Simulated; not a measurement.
# MgBr− (triplet): PBE, revPBE, r2SCAN, PBE0, B3LYP, wB97X-V, wB97M-V over vertical spin and charge gaps, aug-cc-pVDZ, part 2 of 3

Gaussian basis; aug-cc-pVDZ, all electrons in the functionals. Earlier steps stand in the parts before.

### 14 PBE0, charge -1, triplet

Contents of in.yaml:

```yaml
crystal:
  periodic: [false, false, false]
  atoms:
    - {symbol: Br, position_ang: [0.000000, 0.000000, 0.000000]}
    - {symbol: Mg, position_ang: [0.000000, 0.000000, 2.474900]}
basis:
  gaussian: {orbitals: aug-cc-pVDZ}
total_charge: -1
magnetization: {spin_polarized: true, initial_magnetization: 2}
hamiltonian: {xc: {name: PBE0}}
output: {forces: true, orbitals: {seedname: orbitals}}
```

Run with:

```sh
$ dft run in.yaml --threads 1 --pin off --events-out ev --progress --plain --max-ram 2393MiB
```

Standard output, cut to the lines that bear on the results:

```text
Functional definition: PBE0
  name "PBE0"
  cite "Adamo & Barone, J. Chem. Phys. 110, 6158 (1999) doi:10.1063/1.478522"
  cite "Perdew, Burke & Ernzerhof, Phys. Rev. Lett. 77, 3865 (1996) doi:10.1103/PhysRevLett.77.3865"
  parent pbe
[...]
656 factors; integrals over basis functions are off by at most 7.7e-4 eV
[...]
mean field -75480.57543855 eV, -2773.8599847952 hartree, gradient 2.1e-5 eV, S^2 2.000659; 12 other end points of the search recorded, 0 dependent functions left out
[...]
reference -75480.57547187 eV, -2773.8599860195 hartree; 25, 23 occupied and 38, 40 virtual orbitals, 656 factors
Total energy: -75480.57547187 eV, -2773.8599860195 hartree
Atom 0 at     0.000000     0.000000     0.000000 Å, force    -0.000000    -0.000000    -0.019344 eV/Å
Atom 1 at     0.000000     0.000000     2.474900 Å, force    -0.000000    -0.000000     0.019344 eV/Å
Dipole moment:     0.000000    -0.000000    -1.198034 e Å
```

It took 30 s on 1 thread of Arm Neoverse V1, shared host.

From the report: ⟨S²⟩ of the determinant 2.001 (pure triplet: 2.00).

### 15 PBE0, charge -1, singlet

in.yaml: that of step 14 with these lines changed.

```diff
@@ -8,3 +8,3 @@
 total_charge: -1
-magnetization: {spin_polarized: true, initial_magnetization: 2}
+magnetization: {spin_polarized: true, initial_magnetization: 0}
 hamiltonian: {xc: {name: PBE0}}
```

Same command.

Standard output, cut to the lines that bear on the results:

```text
Functional definition: PBE0
  name "PBE0"
  cite "Adamo & Barone, J. Chem. Phys. 110, 6158 (1999) doi:10.1063/1.478522"
  cite "Perdew, Burke & Ernzerhof, Phys. Rev. Lett. 77, 3865 (1996) doi:10.1103/PhysRevLett.77.3865"
  parent pbe
[...]
656 factors; integrals over basis functions are off by at most 7.7e-4 eV
[...]
mean field -75481.99862323 eV, -2773.9122858675 hartree, gradient 3.2e-5 eV, S^2 0.000000; 1 other end points of the search recorded, 0 dependent functions left out
[...]
reference -75481.99865002 eV, -2773.9122868521 hartree; 24, 24 occupied and 39, 39 virtual orbitals, 656 factors
Total energy: -75481.99865002 eV, -2773.9122868521 hartree
Atom 0 at     0.000000     0.000000     0.000000 Å, force    -0.000000    -0.000000    -0.674465 eV/Å
Atom 1 at     0.000000     0.000000     2.474900 Å, force     0.000000     0.000000     0.674465 eV/Å
Dipole moment:     0.000000    -0.000000    -1.200048 e Å
```

Wall time 4.3 s (1 thread of Arm Neoverse V1, shared host).

From the report: ⟨S²⟩ of the determinant 0.000 (pure singlet: 0.00).

From charge -1, triplet: -1.423 eV.

### 16 PBE0, charge -1, quintet

in.yaml: that of step 15 with these lines changed.

```diff
@@ -8,4 +8,4 @@
 total_charge: -1
-magnetization: {spin_polarized: true, initial_magnetization: 0}
+magnetization: {spin_polarized: true, initial_magnetization: 4}
 hamiltonian: {xc: {name: PBE0}}
-output: {forces: true, orbitals: {seedname: orbitals}}
+output: {orbitals: {seedname: orbitals}}
```

Launched as before.

Standard output, cut to the lines that bear on the results:

```text
Functional definition: PBE0
  name "PBE0"
  cite "Adamo & Barone, J. Chem. Phys. 110, 6158 (1999) doi:10.1063/1.478522"
  cite "Perdew, Burke & Ernzerhof, Phys. Rev. Lett. 77, 3865 (1996) doi:10.1103/PhysRevLett.77.3865"
  parent pbe
[...]
656 factors; integrals over basis functions are off by at most 7.7e-4 eV
[...]
mean field -75475.02519723 eV, -2773.6560171886 hartree, gradient 6.3e-6 eV, S^2 6.002246; 16 other end points of the search recorded, 0 dependent functions left out
reference -75475.02522590 eV, -2773.6560182423 hartree; 26, 22 occupied and 37, 41 virtual orbitals, 656 factors
Total energy: -75475.02522590 eV, -2773.6560182423 hartree
```

It took 29 s on 1 thread of Arm Neoverse V1, shared host.

From the report: ⟨S²⟩ of the determinant 6.002 (pure quintet: 6.00).

From charge -1, triplet: +5.550 eV.

### 17 PBE0, charge 0, doublet

in.yaml: that of step 16 with these lines changed.

```diff
@@ -7,4 +7,3 @@
   gaussian: {orbitals: aug-cc-pVDZ}
-total_charge: -1
-magnetization: {spin_polarized: true, initial_magnetization: 4}
+magnetization: {spin_polarized: true, initial_magnetization: 1}
 hamiltonian: {xc: {name: PBE0}}
```

The command is unchanged.

Standard output, cut to the lines that bear on the results:

```text
Functional definition: PBE0
  name "PBE0"
  cite "Adamo & Barone, J. Chem. Phys. 110, 6158 (1999) doi:10.1063/1.478522"
  cite "Perdew, Burke & Ernzerhof, Phys. Rev. Lett. 77, 3865 (1996) doi:10.1103/PhysRevLett.77.3865"
  parent pbe
[...]
656 factors; integrals over basis functions are off by at most 7.7e-4 eV
[...]
mean field -75480.39822353 eV, -2773.8534722632 hartree, gradient 7.8e-5 eV, S^2 0.750953; 0 other end points of the search recorded, 0 dependent functions left out
reference -75480.39825188 eV, -2773.8534733052 hartree; 24, 23 occupied and 39, 40 virtual orbitals, 656 factors
Total energy: -75480.39825188 eV, -2773.8534733052 hartree
```

Wall time 3.5 s (1 thread of Arm Neoverse V1, shared host).

From the report: ⟨S²⟩ of the determinant 0.751 (pure doublet: 0.75).

From charge -1, triplet: +0.177 eV.

### 18 PBE0, charge 0, quartet

in.yaml: that of step 17 with these lines changed.

```diff
@@ -7,3 +7,3 @@
   gaussian: {orbitals: aug-cc-pVDZ}
-magnetization: {spin_polarized: true, initial_magnetization: 1}
+magnetization: {spin_polarized: true, initial_magnetization: 3}
 hamiltonian: {xc: {name: PBE0}}
```

The command is unchanged.

Standard output, cut to the lines that bear on the results:

```text
Functional definition: PBE0
  name "PBE0"
  cite "Adamo & Barone, J. Chem. Phys. 110, 6158 (1999) doi:10.1063/1.478522"
  cite "Perdew, Burke & Ernzerhof, Phys. Rev. Lett. 77, 3865 (1996) doi:10.1103/PhysRevLett.77.3865"
  parent pbe
[...]
656 factors; integrals over basis functions are off by at most 7.7e-4 eV
[...]
mean field -75474.89746092 eV, -2773.6513229658 hartree, gradient 6.7e-6 eV, S^2 3.752367; 7 other end points of the search recorded, 0 dependent functions left out
reference -75474.89751708 eV, -2773.6513250298 hartree; 25, 22 occupied and 38, 41 virtual orbitals, 656 factors
Total energy: -75474.89751708 eV, -2773.6513250298 hartree
```

It took 15 s on 1 thread of Arm Neoverse V1, shared host.

From the report: ⟨S²⟩ of the determinant 3.752 (pure quartet: 3.75).

From charge -1, triplet: +5.678 eV.

### 19 B3LYP, charge -1, triplet

Contents of in.yaml:

```yaml
crystal:
  periodic: [false, false, false]
  atoms:
    - {symbol: Br, position_ang: [0.000000, 0.000000, 0.000000]}
    - {symbol: Mg, position_ang: [0.000000, 0.000000, 2.474900]}
basis:
  gaussian: {orbitals: aug-cc-pVDZ}
total_charge: -1
magnetization: {spin_polarized: true, initial_magnetization: 2}
hamiltonian: {xc: {name: B3LYP}}
```

Same command.

Standard output, cut to the lines that bear on the results:

```text
Functional definition: B3LYP
  name "B3LYP"
  cite "Stephens, Devlin, Chabalowski & Frisch, J. Phys. Chem. 98, 11623 (1994) doi:10.1021/j100096a001"
  cite "Becke, Phys. Rev. A 38, 3098 (1988) doi:10.1103/PhysRevA.38.3098"
  cite "Lee, Yang & Parr, Phys. Rev. B 37, 785 (1988) doi:10.1103/PhysRevB.37.785"
  cite "Vosko, Wilk & Nusair, Can. J. Phys. 58, 1200 (1980) doi:10.1139/p80-159"
[...]
656 factors; integrals over basis functions are off by at most 7.7e-4 eV
[...]
mean field -75492.79171156 eV, -2774.3089245478 hartree, gradient 5.0e-6 eV, S^2 2.000691; 11 other end points of the search recorded, 0 dependent functions left out
reference -75492.79189980 eV, -2774.3089314655 hartree; 25, 23 occupied and 38, 40 virtual orbitals, 656 factors
Total energy: -75492.79189980 eV, -2774.3089314655 hartree
```

Run time: 31 s. Hardware: 1 thread of Arm Neoverse V1, shared host.

From the report: ⟨S²⟩ of the determinant 2.001 (pure triplet: 2.00).

### 20 B3LYP, charge -1, singlet

in.yaml: that of step 19 with these lines changed.

```diff
@@ -8,3 +8,3 @@
 total_charge: -1
-magnetization: {spin_polarized: true, initial_magnetization: 2}
+magnetization: {spin_polarized: true, initial_magnetization: 0}
 hamiltonian: {xc: {name: B3LYP}}
```

The command is unchanged.

Standard output, cut to the lines that bear on the results:

```text
Functional definition: B3LYP
  name "B3LYP"
  cite "Stephens, Devlin, Chabalowski & Frisch, J. Phys. Chem. 98, 11623 (1994) doi:10.1021/j100096a001"
  cite "Becke, Phys. Rev. A 38, 3098 (1988) doi:10.1103/PhysRevA.38.3098"
  cite "Lee, Yang & Parr, Phys. Rev. B 37, 785 (1988) doi:10.1103/PhysRevB.37.785"
  cite "Vosko, Wilk & Nusair, Can. J. Phys. 58, 1200 (1980) doi:10.1139/p80-159"
[...]
656 factors; integrals over basis functions are off by at most 7.7e-4 eV
[...]
mean field -75494.37398407 eV, -2774.3670719898 hartree, gradient 3.5e-6 eV, S^2 0.000000; 1 other end points of the search recorded, 0 dependent functions left out
reference -75494.37415380 eV, -2774.3670782273 hartree; 24, 24 occupied and 39, 39 virtual orbitals, 656 factors
Total energy: -75494.37415380 eV, -2774.3670782273 hartree
```

Run time: 3.4 s. Hardware: 1 thread of Arm Neoverse V1, shared host.

From the report: ⟨S²⟩ of the determinant 0.000 (pure singlet: 0.00).

From charge -1, triplet: -1.582 eV.

### 21 B3LYP, charge -1, quintet

in.yaml: that of step 20 with these lines changed.

```diff
@@ -8,3 +8,3 @@
 total_charge: -1
-magnetization: {spin_polarized: true, initial_magnetization: 0}
+magnetization: {spin_polarized: true, initial_magnetization: 4}
 hamiltonian: {xc: {name: B3LYP}}
```

Launched as before.

Standard output, cut to the lines that bear on the results:

```text
Functional definition: B3LYP
  name "B3LYP"
  cite "Stephens, Devlin, Chabalowski & Frisch, J. Phys. Chem. 98, 11623 (1994) doi:10.1021/j100096a001"
  cite "Becke, Phys. Rev. A 38, 3098 (1988) doi:10.1103/PhysRevA.38.3098"
  cite "Lee, Yang & Parr, Phys. Rev. B 37, 785 (1988) doi:10.1103/PhysRevB.37.785"
  cite "Vosko, Wilk & Nusair, Can. J. Phys. 58, 1200 (1980) doi:10.1139/p80-159"
[...]
656 factors; integrals over basis functions are off by at most 7.7e-4 eV
[...]
mean field -75487.08299309 eV, -2774.0991330136 hartree, gradient 5.1e-6 eV, S^2 6.001743; 16 other end points of the search recorded, 0 dependent functions left out
reference -75487.08315265 eV, -2774.0991388773 hartree; 26, 22 occupied and 37, 41 virtual orbitals, 656 factors
Total energy: -75487.08315265 eV, -2774.0991388773 hartree
```

Wall time 34 s (1 thread of Arm Neoverse V1, shared host).

From the report: ⟨S²⟩ of the determinant 6.002 (pure quintet: 6.00).

From charge -1, triplet: +5.709 eV.

### 22 B3LYP, charge 0, doublet

in.yaml: that of step 21 with these lines changed.

```diff
@@ -7,4 +7,3 @@
   gaussian: {orbitals: aug-cc-pVDZ}
-total_charge: -1
-magnetization: {spin_polarized: true, initial_magnetization: 4}
+magnetization: {spin_polarized: true, initial_magnetization: 1}
 hamiltonian: {xc: {name: B3LYP}}
```

Same command.

Standard output, cut to the lines that bear on the results:

```text
Functional definition: B3LYP
  name "B3LYP"
  cite "Stephens, Devlin, Chabalowski & Frisch, J. Phys. Chem. 98, 11623 (1994) doi:10.1021/j100096a001"
  cite "Becke, Phys. Rev. A 38, 3098 (1988) doi:10.1103/PhysRevA.38.3098"
  cite "Lee, Yang & Parr, Phys. Rev. B 37, 785 (1988) doi:10.1103/PhysRevB.37.785"
  cite "Vosko, Wilk & Nusair, Can. J. Phys. 58, 1200 (1980) doi:10.1139/p80-159"
[...]
656 factors; integrals over basis functions are off by at most 7.7e-4 eV
[...]
mean field -75492.67291253 eV, -2774.3045587639 hartree, gradient 4.2e-5 eV, S^2 0.750890; 0 other end points of the search recorded, 0 dependent functions left out
reference -75492.67309869 eV, -2774.3045656051 hartree; 24, 23 occupied and 39, 40 virtual orbitals, 656 factors
Total energy: -75492.67309869 eV, -2774.3045656051 hartree
```

Wall time 3.5 s (1 thread of Arm Neoverse V1, shared host).

From the report: ⟨S²⟩ of the determinant 0.751 (pure doublet: 0.75).

From charge -1, triplet: +0.119 eV.

### 23 B3LYP, charge 0, quartet

in.yaml: that of step 22 with these lines changed.

```diff
@@ -7,3 +7,3 @@
   gaussian: {orbitals: aug-cc-pVDZ}
-magnetization: {spin_polarized: true, initial_magnetization: 1}
+magnetization: {spin_polarized: true, initial_magnetization: 3}
 hamiltonian: {xc: {name: B3LYP}}
```

Launched as before.

Standard output, cut to the lines that bear on the results:

```text
Functional definition: B3LYP
  name "B3LYP"
  cite "Stephens, Devlin, Chabalowski & Frisch, J. Phys. Chem. 98, 11623 (1994) doi:10.1021/j100096a001"
  cite "Becke, Phys. Rev. A 38, 3098 (1988) doi:10.1103/PhysRevA.38.3098"
  cite "Lee, Yang & Parr, Phys. Rev. B 37, 785 (1988) doi:10.1103/PhysRevB.37.785"
  cite "Vosko, Wilk & Nusair, Can. J. Phys. 58, 1200 (1980) doi:10.1139/p80-159"
[...]
656 factors; integrals over basis functions are off by at most 7.7e-4 eV
[...]
mean field -75487.02384262 eV, -2774.0969592738 hartree, gradient 3.8e-6 eV, S^2 3.751804; 10 other end points of the search recorded, 0 dependent functions left out
reference -75487.02408842 eV, -2774.0969683069 hartree; 25, 22 occupied and 38, 41 virtual orbitals, 656 factors
Total energy: -75487.02408842 eV, -2774.0969683069 hartree
```

It took 22 s on 1 thread of Arm Neoverse V1, shared host.

From the report: ⟨S²⟩ of the determinant 3.752 (pure quartet: 3.75).

From charge -1, triplet: +5.768 eV.

### 24 wB97X-V, charge -1, triplet

in.yaml: that of step 23 with these lines changed.

```diff
@@ -7,3 +7,4 @@
   gaussian: {orbitals: aug-cc-pVDZ}
-magnetization: {spin_polarized: true, initial_magnetization: 3}
-hamiltonian: {xc: {name: B3LYP}}
+total_charge: -1
+magnetization: {spin_polarized: true, initial_magnetization: 2}
+hamiltonian: {xc: {name: wB97X-V}}
```

Same command.

Standard output, cut to the lines that bear on the results:

```text
Functional definition: wB97X-V
  name "wB97X-V"
  cite "Mardirossian & Head-Gordon, Phys. Chem. Chem. Phys. 16, 9904 (2014) doi:10.1039/C3CP54374A"
  cite "Becke, J. Chem. Phys. 107, 8554 (1997) doi:10.1063/1.475007"
  cite "Vydrov & Van Voorhis, J. Chem. Phys. 133, 244103 (2010) doi:10.1063/1.3521275"
[...]
      + integral(e_c_pw_opposite_spin*poly(b97_u_opposite, cos0, cos1)) + vv10(b, c)
656 factors; integrals over basis functions are off by at most 7.7e-4 eV
212 factors; integrals over basis functions are off by at most 3.4e-5 eV
[...]
mean field -75483.83440770 eV, -2773.9797497024 hartree, gradient 2.0e-5 eV, S^2 2.001012; 7 other end points of the search recorded, 0 dependent functions left out
reference -75483.83441103 eV, -2773.9797498249 hartree; 25, 23 occupied and 38, 40 virtual orbitals, 656 factors
Total energy: -75483.83441103 eV, -2773.9797498249 hartree
```

It took 39 s on 1 thread of Arm Neoverse V1, shared host; peak memory 0.27 GiB.

From the report: ⟨S²⟩ of the determinant 2.001 (pure triplet: 2.00).

### 25 wB97X-V, charge -1, quintet

in.yaml: that of step 24 with these lines changed.

```diff
@@ -8,3 +8,3 @@
 total_charge: -1
-magnetization: {spin_polarized: true, initial_magnetization: 2}
+magnetization: {spin_polarized: true, initial_magnetization: 4}
 hamiltonian: {xc: {name: wB97X-V}}
```

The command is unchanged.

Standard output, cut to the lines that bear on the results:

```text
Functional definition: wB97X-V
  name "wB97X-V"
  cite "Mardirossian & Head-Gordon, Phys. Chem. Chem. Phys. 16, 9904 (2014) doi:10.1039/C3CP54374A"
  cite "Becke, J. Chem. Phys. 107, 8554 (1997) doi:10.1063/1.475007"
  cite "Vydrov & Van Voorhis, J. Chem. Phys. 133, 244103 (2010) doi:10.1063/1.3521275"
[...]
      + integral(e_c_pw_opposite_spin*poly(b97_u_opposite, cos0, cos1)) + vv10(b, c)
656 factors; integrals over basis functions are off by at most 7.7e-4 eV
212 factors; integrals over basis functions are off by at most 3.4e-5 eV
[...]
mean field -75478.07761076 eV, -2773.7681913168 hartree, gradient 4.1e-6 eV, S^2 6.002088; 6 other end points of the search recorded, 0 dependent functions left out
reference -75478.07761626 eV, -2773.7681915190 hartree; 26, 22 occupied and 37, 41 virtual orbitals, 656 factors
Total energy: -75478.07761626 eV, -2773.7681915190 hartree
```

Run time: 55 s. Hardware: 1 thread of Arm Neoverse V1, shared host; peak memory 0.29 GiB.

From the report: ⟨S²⟩ of the determinant 6.002 (pure quintet: 6.00).

From charge -1, triplet: +5.757 eV.

[end of part 2 of 3]
